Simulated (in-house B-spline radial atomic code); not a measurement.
**Pu¹⁵⁺: excited configurations**

How much energy does it take to promote electrons of Pu¹⁵⁺ to other shells? Each configuration is solved by itself and compared with the reference.

The numbers are computed with in-house B-spline radial atomic code version 1 (Dirac-Hartree-Fock, average of configuration, Fermi nucleus, basis-set limit), except any that are marked as measured or tabulated.

### 1 Starting point

| Quantity | Value |
| --- | --- |
| element | plutonium (Z = 94) |
| charge | +15 |
| electrons | 79 |
| configuration | [Xe] 4f14 5d10 6s1 |
| Hamiltonian | Dirac-Coulomb |
| nucleus | Fermi, rms radius 5.895 fm |

Outer shells as boxes (Hund's rule):

[Xe] 4f14 5d10 6s1
```
[Xe] core
4f [↑↓][↑↓][↑↓][↑↓][↑↓][↑↓][↑↓]
5d [↑↓][↑↓][↑↓][↑↓][↑↓]
6s [↑ ]
```

The boxes draw the filling by Hund's rule, which heavy ions in jj coupling don't follow; these runs average over all states of the configuration.

Settings of the run:

```ini
Z = 94
electrons = 79.0
configuration = [Xe] 4f14 5d10 6s1
hamiltonian = dirac
method = hf
spin_polarised = False
nucleus = fermi
rms_radius = 5.8948
mass_number = 244
atomic_mass = 244.064204401
speed_of_light = 137.035999084
```

From the earlier run of the reference: total energy -29596.185219 hartree. Levels, eight at most:

| orbital | occupation | energy (eV) | <r> (bohr) |
| --- | --- | --- | --- |
| 4f5/2 | 6 | -727.45 | 0.3361 |
| 4f7/2 | 8 | -714.56 | 0.3412 |
| 5s1/2 | 2 | -631.06 | 0.6378 |
| 5p1/2 | 2 | -558.65 | 0.6590 |
| 5p3/2 | 4 | -491.69 | 0.7266 |
| 5d3/2 | 4 | -379.59 | 0.7868 |
| 5d5/2 | 6 | -368.89 | 0.8092 |
| 6s1/2 | 1 | -278.32 | 1.214 |

### 2 Configuration [Kr] 4d9 4f14 5s2 5p6 5d10 6s1 9f1

Changes to the settings of step 1:

```diff
@@ -2,3 +2,3 @@
 electrons = 79.0
-configuration = [Xe] 4f14 5d10 6s1
+configuration = [Kr] 4d9 4f14 5s2 5p6 5d10 6s1 9f1
 hamiltonian = dirac
```

Main fields of the result record, rounded:

```text
{
  "status": "converged",
  "scf [iteration, energy, orbital gradient]": [
    [1, -29523.9867952, 2.16],
    [2, -29553.3123998, 0.717],
    [3, -29557.2971775, 0.217],
    [4, -29557.5970779, 0.0751],
    [5, -29557.6231448, 0.0231],
    [6, -29557.6273548, 0.00401],
    [7, -29557.62742, 7.49e-05],
    [8, -29557.6274201, 6.71e-06],
    [9, -29557.6274201, 1.81e-07]
  ],
  "energy [hartree]": {"total": -29557.6274201, "kinetic": 36567.3632659, "nuclear": -75734.5205245, "coulomb": 10079.2086688, "exact_exchange": -469.678830242},
  "breit [hartree]": {"gaunt": 45.39358, "retardation": -4.772671, "frequency_dependence": -1.116133},
  "qed [hartree]": {"self_energy": 37.21896, "uehling": -9.586242, "wichmann_kroll": 0.5231815},
  "total_with_corrections [hartree]": -29489.9292252,
  "orbitals [hartree, bohr; first row names the columns]": [
    ["name", "occ", "eps", "<r>"],
    ["1s1/2", 2.0, -4520.856, 0.013227],
    ["2s1/2", 2.0, -868.17677, 0.054673],
    ["2p1/2", 2.0, -837.2933, 0.044192],
    ["2p3/2", 4.0, -680.51394, 0.054656],
    ["3s1/2", 2.0, -232.69819, 0.1423],
    ["3p1/2", 2.0, -218.66195, 0.13364],
    ["3p3/2", 4.0, -181.94121, 0.15232],
    ["3d3/2", 4.0, -159.93959, 0.13151],
    ["3d5/2", 6.0, -152.63185, 0.13701],
    ["4s1/2", 2.0, -70.136803, 0.30788],
    ["4p1/2", 2.0, -63.687433, 0.30589],
    ["4p3/2", 4.0, -53.807567, 0.34098],
    ["4d3/2", 3.6, -43.677842, 0.33818],
    ["4d5/2", 5.4, -41.855228, 0.34881],
    ["4f5/2", 6.0, -28.359211, 0.33292],
    ["4f7/2", 8.0, -27.878698, 0.33794],
    ["5s1/2", 2.0, -24.340027, 0.63108],
    ["5p1/2", 2.0, -21.649673, 0.65087],
    ["5p3/2", 4.0, -19.104214, 0.71633],
    ["5d3/2", 4.0, -14.918525, 0.76948],
    ["5d5/2", 6.0, -14.504381, 0.79075],
    ["6s1/2", 1.0, -10.87736, 1.1872],
    ["9f5/2", 0.42857, -2.0627099, 5.4702],
    ["9f7/2", 0.57143, -2.0562798, 5.4882]
  ],
  "sum_r [bohr^k]": {"-1": 805.8641, "1": 33.26489, "2": 50.73285},
  "energy_minus_base [hartree]": 38.5577986,
  "energy_minus_base_with_corrections [hartree]": 38.5195256
}
```

It took 1.3 s on 1 thread, shared host.

energy_minus_base is the energy less that of the reference run.

Radial density 4πr²n(r) and radial functions P(r) = rR(r):

| r (bohr) | 4πr²n | 4d5/2 | 6s1/2 | 9f7/2 |
| --- | --- | --- | --- | --- |
| 0.00189 | 55.29 | 0.0002 | 0.1280 | 0.0000 |
| 0.00307 | 89.91 | 0.0009 | 0.1564 | 0.0000 |
| 0.00500 | 127.7 | 0.0035 | 0.1693 | 0.0000 |
| 0.00812 | 147.4 | 0.0130 | 0.1404 | 0.0000 |
| 0.0132 | 135.8 | 0.0462 | 0.0371 | 0.0001 |
| 0.0214 | 134.1 | 0.1478 | -0.1362 | 0.0008 |
| 0.0348 | 177.1 | 0.4084 | -0.2533 | 0.0039 |
| 0.0566 | 161.7 | 0.8718 | -0.0641 | 0.0172 |
| 0.0920 | 163.1 | 1.1571 | 0.3259 | 0.0584 |
| 0.150 | 147.5 | 0.2827 | 0.0699 | 0.1363 |
| 0.243 | 121.0 | -1.4885 | -0.4949 | 0.1625 |
| 0.395 | 80.32 | -1.7058 | 0.3520 | -0.0260 |
| 0.642 | 40.51 | -0.5260 | 0.3908 | -0.2453 |
| 1.04 | 12.81 | -0.0451 | -1.0711 | 0.0899 |
| 1.69 | 0.5846 | -0.0019 | -0.6138 | 0.1438 |
| 2.75 | 0.04568 | 0.0000 | -0.0333 | -0.2151 |
| 4.48 | 0.02288 | 0.0000 | -0.0001 | 0.1562 |
| 7.27 | 0.1823 | 0.0000 | 0.0000 | -0.4291 |
| 11.8 | 2.681e-05 | 0.0000 | 0.0000 | -0.0053 |
| 19.2 | 7.447e-11 | 0.0000 | 0.0000 | 0.0000 |

On the record's full grid the radial density has clear maxima near r = 0.0081, 0.044, 0.12, 0.31, 3.5, 5.7 bohr.

### 3 [Xe] 4f13 5d10 6s1 8d1

Changes to the settings of step 2:

```diff
@@ -2,3 +2,3 @@
 electrons = 79.0
-configuration = [Kr] 4d9 4f14 5s2 5p6 5d10 6s1 9f1
+configuration = [Xe] 4f13 5d10 6s1 8d1
 hamiltonian = dirac
```

Main fields:

```text
{
  "status": "converged",
  "scf [iteration, energy, orbital gradient]": [
    [1, -29539.9081892, 2.16],
    [2, -29568.8505031, 0.676],
    [3, -29572.9600391, 0.214],
    [4, -29573.2774432, 0.0721],
    [5, -29573.3053198, 0.0203],
    [6, -29573.3098209, 0.00346],
    [7, -29573.3098986, 7.34e-05],
    [8, -29573.3098986, 4.67e-06],
    [9, -29573.3098986, 2.08e-07]
  ],
  "energy [hartree]": {"total": -29573.3098986, "kinetic": 36585.1002212, "nuclear": -75777.6031309, "coulomb": 10089.9578201, "exact_exchange": -470.764809031},
  "breit [hartree]": {"gaunt": 45.45186, "retardation": -4.781937, "frequency_dependence": -1.116429},
  "qed [hartree]": {"self_energy": 37.21953, "uehling": -9.585789, "wichmann_kroll": 0.5231573},
  "total_with_corrections [hartree]": -29505.561976,
  "orbitals [hartree, bohr; first row names the columns]": [
    ["name", "occ", "eps", "<r>"],
    ["1s1/2", 2.0, -4520.3905, 0.013227],
    ["2s1/2", 2.0, -867.81321, 0.054679],
    ["2p1/2", 2.0, -836.8995, 0.044198],
    ["2p3/2", 4.0, -680.15634, 0.054666],
    ["3s1/2", 2.0, -232.5973, 0.14233],
    ["3p1/2", 2.0, -218.54095, 0.13367],
    ["3p3/2", 4.0, -181.84406, 0.15237],
    ["3d3/2", 4.0, -159.81029, 0.13141],
    ["3d5/2", 6.0, -152.51303, 0.1369],
    ["4s1/2", 2.0, -70.105591, 0.30783],
    ["4p1/2", 2.0, -63.677542, 0.30583],
    ["4p3/2", 4.0, -53.786524, 0.34085],
    ["4d3/2", 4.0, -43.552998, 0.33624],
    ["4d5/2", 6.0, -41.726379, 0.34672],
    ["5s1/2", 2.0, -24.238098, 0.63101],
    ["5p1/2", 2.0, -21.54752, 0.65081],
    ["5p3/2", 4.0, -19.002276, 0.71633],
    ["4f5/2", 5.5714, -28.332701, 0.3326],
    ["4f7/2", 7.4286, -27.850718, 0.33761],
    ["5d3/2", 4.0, -14.817045, 0.77132],
    ["5d5/2", 6.0, -14.403039, 0.79275],
    ["6s1/2", 1.0, -10.780532, 1.1876],
    ["8d3/2", 0.4, -3.2598244, 3.539],
    ["8d5/2", 0.6, -3.2241662, 3.5796]
  ],
  "sum_r [bohr^k]": {"-1": 806.3225, "1": 31.35016, "2": 31.19645},
  "energy_minus_base [hartree]": 22.8753201,
  "energy_minus_base_with_corrections [hartree]": 22.8867748
}
```

Wall time 1.2 s (1 thread, shared host).

### 4 Configuration [Xe] 4f14 5d9 6s1 7s1

Changes to the settings of step 3:

```diff
@@ -2,3 +2,3 @@
 electrons = 79.0
-configuration = [Xe] 4f13 5d10 6s1 8d1
+configuration = [Xe] 4f14 5d9 6s1 7s1
 hamiltonian = dirac
```

Main fields:

```text
{
  "status": "converged",
  "scf [iteration, energy, orbital gradient]": [
    [1, -29560.5466257, 2.33],
    [2, -29583.0199201, 0.572],
    [3, -29587.842534, 0.284],
    [4, -29588.5538215, 0.14],
    [5, -29588.6425817, 0.063],
    [6, -29588.6597654, 0.0257],
    [7, -29588.6610763, 0.0149],
    [8, -29588.6613595, 0.00586],
    [9, -29588.6614372, 0.000575],
    [10, -29588.6614378, 5.36e-05],
    [11, -29588.6614378, 1.73e-05],
    [12, -29588.6614378, 3.74e-06],
    [13, -29588.6614378, 2.99e-07]
  ],
  "energy [hartree]": {"total": -29588.6614378, "kinetic": 36598.802539, "nuclear": -75877.6075253, "coulomb": 10163.192697, "exact_exchange": -473.049148579},
  "breit [hartree]": {"gaunt": 45.44039, "retardation": -4.778865, "frequency_dependence": -1.115561},
  "qed [hartree]": {"self_energy": 37.2188, "uehling": -9.586221, "wichmann_kroll": 0.5231762},
  "total_with_corrections [hartree]": -29520.922203,
  "orbitals [hartree, bohr; first row names the columns]": [
    ["name", "occ", "eps", "<r>"],
    ["1s1/2", 2.0, -4519.3259, 0.013227],
    ["2s1/2", 2.0, -866.67787, 0.054676],
    ["2p1/2", 2.0, -835.78135, 0.044195],
    ["2p3/2", 4.0, -679.01716, 0.054661],
    ["3s1/2", 2.0, -231.35946, 0.14234],
    ["3p1/2", 2.0, -217.30896, 0.13368],
    ["3p3/2", 4.0, -180.61348, 0.15239],
    ["3d3/2", 4.0, -158.58928, 0.13144],
    ["3d5/2", 6.0, -151.28919, 0.13694],
    ["4s1/2", 2.0, -69.094944, 0.30858],
    ["4p1/2", 2.0, -62.669581, 0.30671],
    ["4p3/2", 4.0, -52.852363, 0.34207],
    ["4d3/2", 4.0, -42.627385, 0.33826],
    ["4d5/2", 6.0, -40.819951, 0.34893],
    ["5s1/2", 2.0, -23.699974, 0.63549],
    ["5p1/2", 2.0, -21.010149, 0.65603],
    ["5p3/2", 4.0, -18.519355, 0.7226],
    ["4f5/2", 6.0, -27.335927, 0.33566],
    ["4f7/2", 8.0, -26.861498, 0.34082],
    ["5d3/2", 3.6, -14.410615, 0.77969],
    ["5d5/2", 5.4, -14.010326, 0.8013],
    ["6s1/2", 1.0, -9.9158255, 1.1041],
    ["7s1/2", 1.0, -6.7732134, 2.087]
  ],
  "sum_r [bohr^k]": {"-1": 807.3864, "1": 29.53633, "2": 21.1726},
  "energy_minus_base [hartree]": 7.52378085,
  "energy_minus_base_with_corrections [hartree]": 7.52654777
}
```

Wall time 1.4 s (1 thread, shared host).

### 5 Configuration [Kr] 4d9 4f14 5s2 5p6 5d10 6s1 7f1

Changes to the settings of step 4:

```diff
@@ -2,3 +2,3 @@
 electrons = 79.0
-configuration = [Xe] 4f14 5d9 6s1 7s1
+configuration = [Kr] 4d9 4f14 5s2 5p6 5d10 6s1 7f1
 hamiltonian = dirac
```

Main fields:

```text
{
  "status": "converged",
  "scf [iteration, energy, orbital gradient]": [
    [1, -29525.7400353, 2.16],
    [2, -29554.917301, 0.718],
    [3, -29558.9613376, 0.217],
    [4, -29559.2613219, 0.0747],
    [5, -29559.2871832, 0.0229],
    [6, -29559.2913664, 0.00414],
    [7, -29559.2914376, 7.64e-05],
    [8, -29559.2914377, 6.68e-06],
    [9, -29559.2914377, 1.79e-07]
  ],
  "energy [hartree]": {"total": -29559.2914377, "kinetic": 36568.9671409, "nuclear": -75752.4047444, "coulomb": 10093.8615043, "exact_exchange": -469.715338531},
  "breit [hartree]": {"gaunt": 45.3934, "retardation": -4.772666, "frequency_dependence": -1.116116},
  "qed [hartree]": {"self_energy": 37.21878, "uehling": -9.586208, "wichmann_kroll": 0.5231797},
  "total_with_corrections [hartree]": -29491.5935428,
  "orbitals [hartree, bohr; first row names the columns]": [
    ["name", "occ", "eps", "<r>"],
    ["1s1/2", 2.0, -4520.6651, 0.013227],
    ["2s1/2", 2.0, -867.98432, 0.054673],
    ["2p1/2", 2.0, -837.10122, 0.044192],
    ["2p3/2", 4.0, -680.32149, 0.054656],
    ["3s1/2", 2.0, -232.50485, 0.1423],
    ["3p1/2", 2.0, -218.46867, 0.13364],
    ["3p3/2", 4.0, -181.74815, 0.15233],
    ["3d3/2", 4.0, -159.74648, 0.13151],
    ["3d5/2", 6.0, -152.43875, 0.13701],
    ["4s1/2", 2.0, -69.947115, 0.30789],
    ["4p1/2", 2.0, -63.497774, 0.3059],
    ["4p3/2", 4.0, -53.618771, 0.34099],
    ["4d3/2", 3.6, -43.488996, 0.3382],
    ["4d5/2", 5.4, -41.666616, 0.34883],
    ["4f5/2", 6.0, -28.170465, 0.33296],
    ["4f7/2", 8.0, -27.690069, 0.33797],
    ["5s1/2", 2.0, -24.158605, 0.63122],
    ["5p1/2", 2.0, -21.469075, 0.65105],
    ["5p3/2", 4.0, -18.925551, 0.71658],
    ["5d3/2", 4.0, -14.741859, 0.76989],
    ["5d5/2", 6.0, -14.328283, 0.7912],
    ["6s1/2", 1.0, -10.71358, 1.1887],
    ["7f5/2", 0.42857, -3.7325085, 2.8769],
    ["7f7/2", 0.57143, -3.7166335, 2.8906]
  ],
  "sum_r [bohr^k]": {"-1": 806.0544, "1": 30.67749, "2": 26.41052},
  "energy_minus_base [hartree]": 36.893781,
  "energy_minus_base_with_corrections [hartree]": 36.8552081
}
```

Run time: 1.2 s. Hardware: 1 thread, shared host.

### 6 Run with [Kr] 4d10 4f14 5s2 5p5 5d10 6s1 10s1

Changes to the settings of step 5:

```diff
@@ -2,3 +2,3 @@
 electrons = 79.0
-configuration = [Kr] 4d9 4f14 5s2 5p6 5d10 6s1 7f1
+configuration = [Kr] 4d10 4f14 5s2 5p5 5d10 6s1 10s1
 hamiltonian = dirac
```

Main fields:

```text
{
  "status": "converged",
  "scf [iteration, energy, orbital gradient]": [
    [1, -29550.6758722, 2.08],
    [2, -29576.2623984, 0.591],
    [3, -29579.3188239, 0.179],
    [4, -29579.5465819, 0.0617],
    [5, -29579.5674475, 0.0192],
    [6, -29579.570539, 0.00401],
    [7, -29579.5706248, 0.000124],
    [8, -29579.5706249, 0.000137],
    [9, -29579.5706249, 5.83e-05],
    [10, -29579.5706249, 2.17e-06],
    [11, -29579.5706249, 5.5e-08]
  ],
  "energy [hartree]": {"total": -29579.570625, "kinetic": 36585.6353749, "nuclear": -75821.1397051, "coulomb": 10128.1753344, "exact_exchange": -472.241629123},
  "breit [hartree]": {"gaunt": 45.41167, "retardation": -4.774866, "frequency_dependence": -1.113931},
  "qed [hartree]": {"self_energy": 37.21017, "uehling": -9.584696, "wichmann_kroll": 0.5230868},
  "total_with_corrections [hartree]": -29511.8616739,
  "orbitals [hartree, bohr; first row names the columns]": [
    ["name", "occ", "eps", "<r>"],
    ["1s1/2", 2.0, -4519.8848, 0.013226],
    ["2s1/2", 2.0, -867.1645, 0.054675],
    ["2p1/2", 2.0, -836.27742, 0.044194],
    ["2p3/2", 4.0, -679.50334, 0.054661],
    ["3s1/2", 2.0, -231.82308, 0.14234],
    ["3p1/2", 2.0, -217.77171, 0.13368],
    ["3p3/2", 4.0, -181.07608, 0.1524],
    ["3d3/2", 4.0, -159.05984, 0.13143],
    ["3d5/2", 6.0, -151.75941, 0.13693],
    ["4s1/2", 2.0, -69.541243, 0.30857],
    ["4p1/2", 2.0, -63.115485, 0.30692],
    ["4p3/2", 4.0, -53.2944, 0.34239],
    ["4d3/2", 4.0, -43.085326, 0.33767],
    ["4d5/2", 6.0, -41.277389, 0.3483],
    ["4f5/2", 6.0, -27.791027, 0.33542],
    ["4f7/2", 8.0, -27.316719, 0.34057],
    ["5s1/2", 2.0, -24.014384, 0.63451],
    ["5p1/2", 1.6667, -21.423442, 0.65486],
    ["5p3/2", 3.3333, -18.932182, 0.72071],
    ["5d3/2", 4.0, -14.745626, 0.77845],
    ["5d5/2", 6.0, -14.33975, 0.79984],
    ["6s1/2", 1.0, -10.81558, 1.1937],
    ["10s1/2", 1.0, -2.2253362, 5.4431]
  ],
  "sum_r [bohr^k]": {"-1": 806.7856, "1": 33.04246, "2": 49.79081},
  "energy_minus_base [hartree]": 16.6145937,
  "energy_minus_base_with_corrections [hartree]": 16.5870769
}
```

Wall time 1.4 s (1 thread, shared host).

### 7 The excitation energies

| net move | configuration | energy above the reference (eV) | with Breit, QED, recoil (eV) | largest <r> (bohr) |
| --- | --- | --- | --- | --- |
| 5d → 7s | [Xe] 4f14 5d9 6s1 7s1 | 204.73 | 204.81 | 2.09 |
| 5p → 10s | [Kr] 4d10 4f14 5s2 5p5 5d10 6s1 10s1 | 452.11 | 451.36 | 5.44 |
| 4f → 8d | [Xe] 4f13 5d10 6s1 8d1 | 622.47 | 622.78 | 3.58 |
| 4d → 7f | [Kr] 4d9 4f14 5s2 5p6 5d10 6s1 7f1 | 1003.93 | 1002.88 | 2.89 |
| 4d → 9f | [Kr] 4d9 4f14 5s2 5p6 5d10 6s1 9f1 | 1049.21 | 1048.17 | 5.49 |

Quantum defects of the promoted electron, δ = n − ζ/√(−2ε) with ζ = 16 and ε its orbital energy in hartree:

| promotion | δ |
| --- | --- |
| 5d → 7s | 2.653 |
| 5p → 10s | 2.416 |
| 4f → 8d | 1.713 |
| 4d → 7f | 1.137 |
| 4d → 9f | 1.116 |

What this shows: The lowest of them is 5d → 7s at 204.73 eV and the highest 4d → 9f at 1049.21 eV. 4 of them lie more than 2 % above the ionisation threshold that Koopmans' theorem gives (278.32 eV), where such states can decay by emitting an electron. Of those tabulated, the defect is largest for 7s (2.65) and least for 9f (1.12). Two partly filled shells share a symmetry and can mix in the average, which may lower the energy, for: 5d → 7s; 5p → 10s. These are averages over configurations, without correlation, not spectroscopic levels.
